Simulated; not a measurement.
# ZrRh3: stress in a strained cell

ZrRh3 is deformed so: equal xx and yy strain of +2 %. What stress and forces result, by LAPW, PAW and all-electron datasets made for the crystal?

Program: an electronic-structure code. Level of theory: DFT PBEsol, scalar-relativistic. These are calculated values, not measurements.

### Step 1. The starting structure

Symmetry: Pm-3m, No. 221, cubic system. Conventional cell: a = 3.920 Å, b = 3.920 Å, c = 3.920 Å, α = 90.00°, β = 90.00°, γ = 90.00°. Zr (site symmetry m-3m) is surrounded by 12 Rh at 2.77 Å. Around Rh (site symmetry 4/mmm) lie 4 Zr at 2.77 Å and 8 Rh at 2.77 Å.

Structure file:

```cif
data_structure
_symmetry_space_group_name_H-M 'P 1'
_symmetry_Int_Tables_number 1
_cell_length_a 3.9200
_cell_length_b 3.9200
_cell_length_c 3.9200
_cell_angle_alpha 90.000
_cell_angle_beta 90.000
_cell_angle_gamma 90.000
_cell_volume 60.24
loop_
_atom_site_label
_atom_site_type_symbol
_atom_site_fract_x
_atom_site_fract_y
_atom_site_fract_z
_atom_site_occupancy
Zr1 Zr 0.00000 0.00000 0.00000 1
Rh1 Rh 0.00000 0.50000 0.50000 1
Rh2 Rh 0.50000 0.00000 0.50000 1
Rh3 Rh 0.50000 0.50000 0.00000 1
```

Atoms are numbered in the order of the input: Zr1, Rh2, Rh3, Rh4.

### Step 2. After the deformation

Space group Pm-3m before, P4/mmm after.

### Step 3. Full-potential LAPW

input.yaml

```yaml
crystal:
  lattice:
    - [3.9984, 0.0, 0.0]
    - [0.0, 3.9984, 0.0]
    - [0.0, 0.0, 3.92]
  atoms:
    - { symbol: Zr, position: [0.0, 0.0, 0.0] }
    - { symbol: Rh, position: [0.0, 0.5, 0.5] }
    - { symbol: Rh, position: [0.5, 0.0, 0.5] }
    - { symbol: Rh, position: [0.5, 0.5, 0.0] }
kpoints:
  mp_grid: { grid: [9, 9, 9] }
  band_path:
    path:
      - [0.0, 0.0, 0.0]
      - [0.0, 0.5, 0.0]
      - [0.5, 0.5, 0.0]
      - [0.0, 0.0, 0.0]
      - [0.0, 0.0, 0.5]
      - [0.0, 0.5, 0.5]
      - [0.5, 0.5, 0.5]
      - [0.0, 0.0, 0.5]
      - [0.0, 0.5, 0.0]
    npoints: 5
scf:
  occupations: { method: fermi_dirac, width: 0.08 }
hamiltonian:
  xc: pbesol
  pseudopotentials: { kind: all_electron, lapw: { basis_error: 0.0005 } }
output:
  forces: true
  stress: true
  eigenvalues: true
```

Started as:

```sh
> dft run input.yaml --threads 1 --pin off --max-ram 4096MiB --backend cpu --events-out ev --progress --plain --runs-dir out
```

What it wrote, cut to the lines that bear on the results:

```text
LAPW: plane waves up to 8.446 Å⁻¹, error target 5.0e-4 eV per atom; small_component_spin mean_spin; Zr in spheres of 1.400 Å, 28 of its electrons in bands, Dirac shells []; Rh in spheres of 1.400 Å, 27 of its electrons in bands, Dirac shells []
[...]
Pseudopotentials: kind: all_electron
Pseudopotential: Zr, LAPW, valence charge 28, Koelling and Harmon's equation, gaussian nucleus
Pseudopotential: Rh, LAPW, valence charge 27, Koelling and Harmon's equation, gaussian nucleus
Functional definition: PBEsol
[...]
Crystal: 4 atoms, lattice volume = 62.670 Å³
Basis set: ecut = 271.7731841812076 eV, 619 PW (Γ), exchange–correlation at level 2
Bands: 66, of which v1, the nominal top of the filled ones, is band 55 counted from 1 (54 counted from 0)
Symmetry: 16 space group operations
Space group: P4/mmm (ITA 123), of the structure as read, at distance tolerance 4.0e-5 Å
k-points: 75 of 729
[...]
SCF iter   1: F=—  HF=-488246.552947 eV  |F-HF|=—  |Δ(HF+E_count)|=         —  Δρ=4.85e-2  dr2=2.38e0  ethr=2.18e-3  ⟨swp⟩=2.0  Hψ=30975  notcnv=0
[...]
the basis was enlarged: its passes take 1.5 MiB over the memory plan, 1 of 1 planned eigensolver slots
[...]
SCF iter  12: F=-488244.151568 eV  HF=-488244.151568 eV  |F-HF|=2.78e-8  |Δ(HF+E_count)|=   1.69e-7  Δρ=1.04e-5  dr2=6.97e-8  ethr=6.44e-10  ⟨swp⟩=2.0  Hψ=14593  notcnv=0
[...]
NSCF: frozen V_eff on 41 k-points
SCF converged after 12 iterations
Free energy (F): -488244.151568 eV
[...]
E sigma→0 (E₀):  -488244.112918 eV
Entropy (-TS):   -0.077299 eV (-19.325 meV/atom)
Fermi energy:    21.451875 eV
[...]
--- Forces (eV/Å), atoms counted from 1 ---
  atom   1  Zr    -0.00000000    -0.00000000     0.00000000
  atom   2  Rh    -0.00000000     0.00000000     0.00000000
  atom   3  Rh    -0.00000000     0.00000000     0.00000000
  atom   4  Rh    -0.00000000     0.00000000     0.00000000
[...]
--- Stress (GPa, compression-positive) ---
      -11.625261       0.000000       0.000000
        0.000000     -11.625261       0.000000
        0.000000       0.000000      -8.884190
  P = ⅓ Tr σ = -10.7116 GPa (-107.116 kbar)
--- Band table (eV; the first three rows and the last of 75) ---
[...]
```

It took 3.1 min on 1 thread of Arm Neoverse V1, shared host; peak memory 0.93 GiB.

Result: pressure -10.71 GPa; no gap.

### Step 4. PAW on the default files

input.yaml

```yaml
crystal:
  lattice:
    - [3.9984, 0.0, 0.0]
    - [0.0, 3.9984, 0.0]
    - [0.0, 0.0, 3.92]
  atoms:
    - { symbol: Zr, position: [0.0, 0.0, 0.0] }
    - { symbol: Rh, position: [0.0, 0.5, 0.5] }
    - { symbol: Rh, position: [0.5, 0.0, 0.5] }
    - { symbol: Rh, position: [0.5, 0.5, 0.0] }
kpoints:
  mp_grid: { grid: [9, 9, 9] }
scf:
  occupations: { method: fermi_dirac, width: 0.08 }
hamiltonian:
  xc: pbesol
  pseudopotentials: { kind: paw }
output:
  forces: true
  stress: true
  eigenvalues: true
  efg: { contact_densities: true }
  write_density: true
  write_potential: true
  elf: true
  volumetric_format: npy
```

Started as:

```sh
> dft run input.yaml --threads 1 --pin off --max-ram 4096MiB --backend cpu --events-out ev --progress --plain --runs-dir out
```

What it wrote, cut to the lines that bear on the results:

```text
Zr, Rh: output.efg is read without spin–orbit coupling, which moves field gradients at and beside such atoms by some per cent and up to a factor of two; PAW files take it under magnetization.noncollinear and magnetization.spin_orbit
[...]
Pseudopotentials: kind: paw
Pseudopotential: Zr, paw, valence charge 12, recommended cutoff 420 eV (normal)
Pseudopotential: Rh, paw, valence charge 17, recommended cutoff 420 eV (normal)
Functional definition: PBEsol
[...]
Crystal: 4 atoms, lattice volume = 62.670 Å³
Basis set: ecut = 420 eV, 1229 PW (Γ), exchange–correlation on 54×54×54 points (8 copies of the dense FFT grid, shifted against one another)
Bands: 38, of which v1, the nominal top of the filled ones, is band 32 counted from 1 (31 counted from 0)
Symmetry: 16 space group operations
Space group: P4/mmm (ITA 123), of the structure as read, at distance tolerance 4.0e-5 Å
k-points: 75 of 729
[...]
--- Stress (GPa, compression-positive) ---
      -11.626041       0.000000       0.000000
        0.000000     -11.626041       0.000000
        0.000000       0.000000      -8.884783
  P = ⅓ Tr σ = -10.7123 GPa (-107.123 kbar)
--- PAW observables at the nuclei: V_zz in 10²¹ V/m², potentials from the cell's mean, atoms counted from 1 ---
  atom   1  Zr V_zz =    +0.107732   η = 0.0000   by run symmetry: allowed
            electrostatic potential = -5934.303554 V   contact ρ = 489730.511407 e/Å³
  atom   2  Rh V_zz =    -3.506765   η = 0.1159   by run symmetry: allowed
            electrostatic potential = -7027.087594 V   contact ρ = 788683.118977 e/Å³
  atom   3  Rh V_zz =    -3.506765   η = 0.1159   by run symmetry: allowed
            electrostatic potential = -7027.087594 V   contact ρ = 788683.118977 e/Å³
  atom   4  Rh V_zz =    -2.754403   η = 0.0000   by run symmetry: allowed
            electrostatic potential = -7027.102039 V   contact ρ = 788682.598511 e/Å³
--- Band table (eV; the first three rows and the last of 75) ---
[...]
```

Run time: 16 s. Hardware: 1 thread of Arm Neoverse V1, shared host; peak memory 0.47 GiB.

In short: pressure -10.71 GPa; no gap; Vzz Zr1 0.11 (η = 0.00), Rh2 -3.51 (η = 0.12), Rh4 -2.75 (η = 0.00) (10²¹ V/m²).

Density in a lattice plane of the grid's cell (edges 4.00 and 3.92 Å, at 0.000 of the third edge), which holds Zr and Rh.

Ten even steps from '0' (0.16 e/Å³) to '9' (15.12 e/Å³):
```
222210000000000000001222
222110000000000000001122
211100000000000000000111
000000000000000000000000
000000000000000000000000
000000000001110000000000
000000000123332100000000
000000001245654210000000
000000002468886420000000
000000012479997421000000
000000002468886420000000
000000001245654210000000
000000000123332100000000
000000000001110000000000
000000000000000000000000
000000000000000000000000
211100000000000000000111
222110000000000000001122
222210000000000000001222
122210000000000000001222
```
Columns run along the first of these edges and rows up along the second, over one cell in 24 and 20 even steps from the bottom left corner. Atoms in the plane (fractional): Zr at (0.00, 0.00), Rh at (0.50, 0.50).

ELF in the same plane.

Values, 12 rows by 12 columns:
```
0.48 0.72 0.72 0.22 0.15 0.25 0.27 0.25 0.15 0.22 0.72 0.72
0.77 0.72 0.45 0.15 0.23 0.27 0.25 0.27 0.23 0.15 0.45 0.72
0.33 0.24 0.15 0.23 0.30 0.29 0.30 0.29 0.30 0.23 0.15 0.24
0.12 0.14 0.22 0.29 0.42 0.57 0.61 0.57 0.42 0.29 0.22 0.14
0.21 0.24 0.27 0.29 0.56 0.73 0.76 0.73 0.56 0.29 0.27 0.24
0.27 0.28 0.26 0.28 0.60 0.76 0.78 0.76 0.60 0.28 0.26 0.28
0.21 0.24 0.27 0.29 0.56 0.73 0.76 0.73 0.56 0.29 0.27 0.24
0.12 0.14 0.22 0.29 0.42 0.57 0.61 0.57 0.42 0.29 0.22 0.14
0.33 0.24 0.15 0.23 0.30 0.29 0.30 0.29 0.30 0.23 0.15 0.24
0.77 0.72 0.45 0.15 0.23 0.27 0.25 0.27 0.23 0.15 0.45 0.72
0.48 0.72 0.72 0.22 0.15 0.25 0.27 0.25 0.15 0.22 0.72 0.72
0.00 0.50 0.77 0.30 0.12 0.22 0.27 0.22 0.12 0.30 0.77 0.50
```
Columns run along the first of these edges and rows up along the second, over one cell in 12 and 12 even steps from the bottom left corner. Atoms in the plane (fractional): Zr at (0.00, 0.00), Rh at (0.50, 0.50).

Both are smooth fields of the valence electrons: close to the nuclei they are not physical.

### Step 5. All-electron PAW on datasets made for the crystal

Changes to input.yaml since step 4:

```diff
@@ -16,3 +16,3 @@
   xc: pbesol
-  pseudopotentials: { kind: paw }
+  pseudopotentials: { kind: all_electron, datasets: crystal }
 output:
@@ -22,5 +22 @@
   efg: { contact_densities: true }
-  write_density: true
-  write_potential: true
-  elf: true
-  volumetric_format: npy
```

Started as:

```sh
> dft run input.yaml --threads 1 --pin off --max-ram 4096MiB --backend cpu --events-out ev --progress --plain --runs-dir out
```

What it wrote, cut to the lines that bear on the results:

```text
[...]
band count auto-derived: 41 (N_el = 63.0; filled up to band 32; 38 by the electrons, moments and atoms)
Zr, Rh: output.efg is read without spin–orbit coupling, which moves field gradients at and beside such atoms by some per cent and up to a factor of two; PAW files take it under magnetization.noncollinear and magnetization.spin_orbit
[...]
Pseudopotentials: kind: all_electron
Pseudopotential: Zr, paw, valence charge 12, recommended cutoff 260 eV (normal), Koelling and Harmon's equation, gaussian nucleus
Pseudopotential: Rh, paw, valence charge 17, recommended cutoff 260 eV (normal), Koelling and Harmon's equation, gaussian nucleus
Functional definition: PBEsol
[...]
Crystal: 4 atoms, lattice volume = 62.670 Å³
Basis set: ecut = 260 eV, 611 PW (Γ), exchange–correlation on 48×48×48 points (8 copies of the dense FFT grid, shifted against one another)
[...]
--- Stress (GPa, compression-positive) ---
      -11.624584       0.000000       0.000000
        0.000000     -11.624584       0.000000
        0.000000       0.000000      -8.883604
  P = ⅓ Tr σ = -10.7109 GPa (-107.109 kbar)
--- PAW observables at the nuclei: V_zz in 10²¹ V/m², potentials from the cell's mean, atoms counted from 1 ---
  atom   1  Zr V_zz =    +0.097214   η = 0.0000   by run symmetry: allowed
            electrostatic potential = -5932.436202 V   contact ρ = 489792.769797 e/Å³
  atom   2  Rh V_zz =    -3.524935   η = 0.1172   by run symmetry: allowed
            electrostatic potential = -7025.244575 V   contact ρ = 788705.134443 e/Å³
  atom   3  Rh V_zz =    -3.524935   η = 0.1172   by run symmetry: allowed
            electrostatic potential = -7025.244575 V   contact ρ = 788705.134442 e/Å³
  atom   4  Rh V_zz =    -2.767027   η = 0.0000   by run symmetry: allowed
            electrostatic potential = -7025.259358 V   contact ρ = 788704.615366 e/Å³
--- Band table (eV; the first three rows and the last of 75) ---
[...]
```

Run time: 51 s. Hardware: 1 thread of Arm Neoverse V1, shared host; peak memory 0.96 GiB.

Read from it: pressure -10.71 GPa; no gap; Vzz Zr1 0.10 (η = 0.00), Rh2 -3.52 (η = 0.12), Rh4 -2.77 (η = 0.00) (10²¹ V/m²).

### Step 6. Side by side

Stress (GPa, compression positive):

```csv
method,xx,yy,zz,yz,xz,xy
LAPW,-11.63,-11.63,-8.88,0.00,0.00,0.00
PAW,-11.63,-11.63,-8.88,0.00,0.00,0.00
crystal datasets,-11.62,-11.62,-8.88,0.00,0.00,0.00
```

| method | pressure (GPa) | Vzz Zr1 (10²¹ V/m²) | Vzz Rh2 (10²¹ V/m²) | Vzz Rh4 (10²¹ V/m²) | SCF cycles, by the record's count |
| --- | --- | --- | --- | --- | --- |
| LAPW | -10.71 | – | – | – | 12 |
| PAW | -10.71 | 0.11 | -3.51 | -2.75 | 6 |
| crystal datasets | -10.71 | 0.10 | -3.52 | -2.77 | 12 |

### Step 7. Summary of results

| quantity | value |
| --- | --- |
| pressure | LAPW -10.71, PAW -10.71, crystal datasets -10.71 GPa |
| largest shear or deviatoric stress (LAPW) | 1.83 GPa |

In words: The largest part of the stress beyond the pressure is 1.83 GPa in size, in the zz component; the atoms are carried along and not relaxed. No run of the undeformed cell stands beside it, so pressure and stress hold what the given cell had before the change, as far as its symmetry allows. PAW: stress within 0.01 GPa of LAPW. Crystal datasets: stress within 0.01 GPa of LAPW.
